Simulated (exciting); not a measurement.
# DyAl (Pm-3m) in exciting: reference runs

How does DyAl come out in PBEsol? The cell is run as given.

All numbers are computed with exciting (release sodium); they aren't measurements. Logs are shortened: lines on timing, memory, paths and dates and some standing lists are left out, and cuts for length are marked.

**1. Starting point**

It takes space group Pm-3m (No. 221, cubic). Conventional cell: a = 3.584 Å, b = 3.584 Å, c = 3.584 Å, α = 90.00°, β = 90.00°, γ = 90.00°. Around Dy (site symmetry m-3m) lie 8 Al at 3.10 Å. Al (site symmetry m-3m) is surrounded by 8 Dy at 3.10 Å.

The cell comes from a database or a generator and needn't be the stable form of this composition.

**2. Single point, PBEsol, collinear spin, ferromagnetic start**

Input file input.xml:

```xml
<input>
  <title>DyAl</title>
  <structure speciespath="./" tshift="false">
    <crystal scale="1">
      <basevect>6.771953376233 0.000000000000 0.000000000000</basevect>
      <basevect>0.000000000000 6.771953376233 0.000000000000</basevect>
      <basevect>0.000000000000 0.000000000000 6.771953376233</basevect>
    </crystal>
    <species speciesfile="Dy.xml" rmt="2.3">
      <atom coord="0.500000000000 0.500000000000 0.500000000000" bfcmt="0 0 -8"/>
    </species>
    <species speciesfile="Al.xml" rmt="2">
      <atom coord="0.000000000000 0.000000000000 0.000000000000" bfcmt="0 0 0"/>
    </species>
  </structure>
  <groundstate do="fromscratch" ngridk="8 8 8" rgkmax="8.3" gmaxvr="14" lmaxapw="10" lmaxmat="10" lmaxvr="8" xctype="GGA_PBE_SOL" stype="Fermi Dirac" swidth="0.00183747" nempty="26" ValenceRelativity="iora*" epsengy="1e-05" epspot="1e-05" maxscl="90" tforce="true" outputlevel="normal">
    <spin reducebf="0.5"/>
  </groundstate>
</input>
```

Potentials or basis: all-electron LAPW+lo, shipped species files, valence relativity iora*.

On the command line:

```
$ OMP_NUM_THREADS=1 exciting_smp
```

INFO.OUT:

```text
================================================================================
EXCITING SODIUM started
[... 10 lines left out ...]

 Lattice vectors (cartesian) :
      6.7719533762      0.0000000000      0.0000000000
      0.0000000000      6.7719533762      0.0000000000
      0.0000000000      0.0000000000      6.7719533762

 Reciprocal lattice vectors (cartesian) :
      0.9278246553      0.0000000000      0.0000000000
      0.0000000000      0.9278246553      0.0000000000
      0.0000000000      0.0000000000      0.9278246553

 Unit cell volume                           :     310.5573971965
 Brillouin zone volume                      :       0.7987258255

 Species :    1 (Dy)
     parameters loaded from                 :    Dy.xml
     name                                   :    dysprosium
     nuclear charge                         :     -66.00000000
     electronic charge                      :      66.00000000
     atomic mass                            :  296219.37880000
     muffin-tin radius                      :       2.30000000
     # of radial points in muffin-tin       :     450

     atomic positions (lattice) :
       1 :   0.50000000  0.50000000  0.50000000

     magnetic fields (cartesian) :
       1 :   0.00000000  0.00000000 -8.00000000

 Species :    2 (Al)
     parameters loaded from                 :    Al.xml
     name                                   :    aluminium
     nuclear charge                         :     -13.00000000
     electronic charge                      :      13.00000000
     atomic mass                            :   49184.33493000
     muffin-tin radius                      :       2.00000000
     # of radial points in muffin-tin       :     300

     atomic positions (lattice) :
       1 :   0.00000000  0.00000000  0.00000000

     magnetic fields (cartesian) :
       1 :   0.00000000  0.00000000  0.00000000

 Total number of atoms per unit cell        :       2

 Spin treatment                             :    spin-polarised
 Global magnetic field (cartesian) :        0.00000000   0.00000000   0.00000000
 collinear magnetisation in z-direction

 Number of Bravais lattice symmetries       :      48
 Number of crystal symmetries               :      48

 k-point grid                               :       8    8    8
 Total number of k-points                   :      35
 k-point set is reduced with crystal symmetries

 R^MT_min * |G+k|_max (rgkmax)              :       8.30000000
 Species with R^MT_min                      :       2 (Al)
 Maximum |G+k| for APW functions            :       4.15000000
 Maximum |G| for potential and density      :      14.00000000

 G-vector grid sizes                        :      32    32    32
 Total number of G-vectors                  :   14363

 Maximum angular momentum used for
     APW functions                          :      10
     computing H and O matrix elements      :      10
     potential and density                  :       8
     inner part of muffin-tin               :       2

 Total nuclear charge                       :     -79.00000000
 Total electronic charge                    :      79.00000000
 Total core charge                          :      50.00000000
 Total valence charge                       :      29.00000000

 Number of empty states                     :      26
 Total number of valence states             :      82

 Maximum Hamiltonian size                   :     416
 Maximum number of plane-waves              :     389
 Total number of local-orbitals             :      27

 Exchange-correlation type                  :      22
     PBEsol, Phys. Rev. Lett. 100, 136406 (2008)
     Generalised gradient approximation (GGA)

[... 20 lines left out ...]
+ SCF iteration number :    1                                                  +
++++++++++++++++++++++++++++++++++++++++++++++++++++++++++++++++++++++++++++++++
 Total energy                               :    -12176.35353312
 _______________________________________________________________
 Fermi energy                               :         0.37619817
 Kinetic energy                             :     13723.41041410
 Coulomb energy                             :    -25627.01137981
 Exchange energy                            :      -267.95931428
 Correlation energy                         :        -4.79325314
 No external B-field energy in total energy

 DOS at Fermi energy (states/Ha/cell)       :       218.66483016

 Electron charges :
     core                                   :        50.00000000
     core leakage                           :         0.00154798
     valence                                :        29.00000000
     interstitial                           :         7.55311509
     charge in muffin-tin spheres :
                  atom     1    Dy          :        60.13560946
                  atom     2    Al          :        11.31127545
     total charge in muffin-tins            :        71.44688491
     total charge                           :        79.00000000

 Moments :
     interstitial                           :         0.27025591
     moment in muffin-tin spheres :
                  atom     1    Dy          :         5.45450017
                  atom     2    Al          :        -0.03284074
     total moment in muffin-tins            :         5.42165943
     total moment                           :         5.69191534
[... 319 lines left out ...]
 Electron charges :
     core                                   :        50.00000000
     core leakage                           :         0.00149748
     valence                                :        29.00000000
     interstitial                           :         4.93989965
     charge in muffin-tin spheres :
                  atom     1    Dy          :        63.19585482
                  atom     2    Al          :        10.86424553
     total charge in muffin-tins            :        74.06010035
     total charge                           :        79.00000000

 Moments :
     interstitial                           :         0.08459611
     moment in muffin-tin spheres :
                  atom     1    Dy          :         4.63768732
                  atom     2    Al          :        -0.02532883
     total moment in muffin-tins            :         4.61235849
     total moment                           :         4.69695460

 RMS change in effective potential (target) :  0.137083E-02  ( 0.100000E-04)
 Absolute change in total energy   (target) :  0.323527      ( 0.100000E-04)
 Charge distance                   (target) :  0.187015E-03  ( 0.100000E-04)
 Abs. change in max-nonIBS-force   (target) :   0.00000      ( 0.500000E-04)

++++++++++++++++++++++++++++++++++++++++++++++++++++++++++++++++++++++++++++++++
[... 43 further cycles ...]
+ SCF iteration number :   54                                                  +
++++++++++++++++++++++++++++++++++++++++++++++++++++++++++++++++++++++++++++++++
 Total energy                               :    -12406.75185230
 _______________________________________________________________
 Fermi energy                               :         0.28900782
 Kinetic energy                             :     13585.67319646
 Coulomb energy                             :    -25713.76426405
 Exchange energy                            :      -273.78115726
 Correlation energy                         :        -4.87962744
 No external B-field energy in total energy

 DOS at Fermi energy (states/Ha/cell)       :       387.52447823

 Electron charges :
     core                                   :        50.00000000
     core leakage                           :         0.00149738
     valence                                :        29.00000000
     interstitial                           :         4.94448544
     charge in muffin-tin spheres :
                  atom     1    Dy          :        63.19063280
                  atom     2    Al          :        10.86488176
     total charge in muffin-tins            :        74.05551456
     total charge                           :        79.00000000

 Moments :
     interstitial                           :         0.08352243
     moment in muffin-tin spheres :
                  atom     1    Dy          :         4.64270631
                  atom     2    Al          :        -0.02556408
     total moment in muffin-tins            :         4.61714223
     total moment                           :         4.70066466
[... 324 lines left out ...]
 Electron charges :
     core                                   :        50.00000000
     core leakage                           :         0.00149738
     valence                                :        29.00000000
     interstitial                           :         4.94448563
     charge in muffin-tin spheres :
                  atom     1    Dy          :        63.19063258
                  atom     2    Al          :        10.86488179
     total charge in muffin-tins            :        74.05551437
     total charge                           :        79.00000000

 Moments :
     interstitial                           :         0.08352245
     moment in muffin-tin spheres :
                  atom     1    Dy          :         4.64270657
                  atom     2    Al          :        -0.02556408
     total moment in muffin-tins            :         4.61714249
     total moment                           :         4.70066494

 RMS change in effective potential (target) :  0.854100E-08  ( 0.100000E-04)
 Absolute change in total energy   (target) :  0.808805E-05  ( 0.100000E-04)
 Charge distance                   (target) :  0.322489E-08  ( 0.100000E-04)
 Abs. change in max-nonIBS-force   (target) :   0.00000      ( 0.500000E-04)

++++++++++++++++++++++++++++++++++++++++++++++++++++++++++++++++++++++++++++++++
| Convergency criteria checked for the last 2 iterations                       +
| Convergence targets achieved. Performing final SCF iteration                 +
++++++++++++++++++++++++++++++++++++++++++++++++++++++++++++++++++++++++++++++++
 Total energy                               :    -12406.75184340
 _______________________________________________________________
 Fermi energy                               :         0.28900782
 Kinetic energy                             :     13585.67320204
 Coulomb energy                             :    -25713.76426096
 Exchange energy                            :      -273.78115703
 Correlation energy                         :        -4.87962744
 No external B-field energy in total energy

 DOS at Fermi energy (states/Ha/cell)       :       387.52447270

 Electron charges :
     core                                   :        50.00000000
     core leakage                           :         0.00149738
     valence                                :        29.00000000
     interstitial                           :         4.94448556
     charge in muffin-tin spheres :
                  atom     1    Dy          :        63.19063266
                  atom     2    Al          :        10.86488178
     total charge in muffin-tins            :        74.05551444
     total charge                           :        79.00000000

 Moments :
     interstitial                           :         0.08352244
     moment in muffin-tin spheres :
                  atom     1    Dy          :         4.64270647
                  atom     2    Al          :        -0.02556408
     total moment in muffin-tins            :         4.61714239
     total moment                           :         4.70066483

++++++++++++++++++++++++++++++++++++++++++++++++++++++++++++++++++++++++++++++++
+ Self-consistent loop stopped                                                 +
++++++++++++++++++++++++++++++++++++++++++++++++++++++++++++++++++++++++++++++++
 STATE.OUT is written

--------------------------------------------------------------------------------
- Writing atomic positions and forces                                          -
--------------------------------------------------------------------------------

 Atomic positions (lattice) :
 atom     1  Dy  :     0.50000000    0.50000000    0.50000000
 atom     2  Al  :     0.00000000    0.00000000    0.00000000

 Total atomic forces including IBS (cartesian) :
 atom     1  Dy  :    -0.00000000   -0.00000000    0.00000000
 atom     2  Al  :     0.00000000    0.00000000    0.00000000

 Atomic force components including IBS (cartesian) :
 atom     1  Dy  :     0.00000000    0.00000000    0.00000000   HF force
                 :     0.00000000    0.00000000    0.00000000   core correction
                 :     0.00000000    0.00000000    0.00000000   IBS correction
 atom     2  Al  :    -0.00000000    0.00000000    0.00000000   HF force
                 :    -0.00000000    0.00000000    0.00000000   core correction
                 :     0.00000000   -0.00000000    0.00000000   IBS correction

********************************************************************************
[... 7 lines left out ...]
| EXCITING SODIUM stopped                                                      =
================================================================================
```

It took 12 min on 1 thread of Arm Neoverse V1, shared host; peak memory 0.18 GiB.

Results:

- Free energy: -337605.0200 eV
- Band gap on the k mesh: none (metal or under the smearing width)
- Net moment: 4.70 μB per cell
- Site moments: Dy +4.64; Al -0.03 μB
- All electrons inside the program's atomic spheres: Dy 63.19; Al 10.86 (radii Dy 2.3, Al 2.0 bohr)

Caveat: the magnetic or orbital state may not be the lowest; the log's total energy holds no entropy term; the free energy is that total less TS from the occupations; spin-orbit coupling is left out, which moves the levels of the heavy elements; without U or exact exchange the f levels are misplaced, which can close gaps and shift moments and volumes.
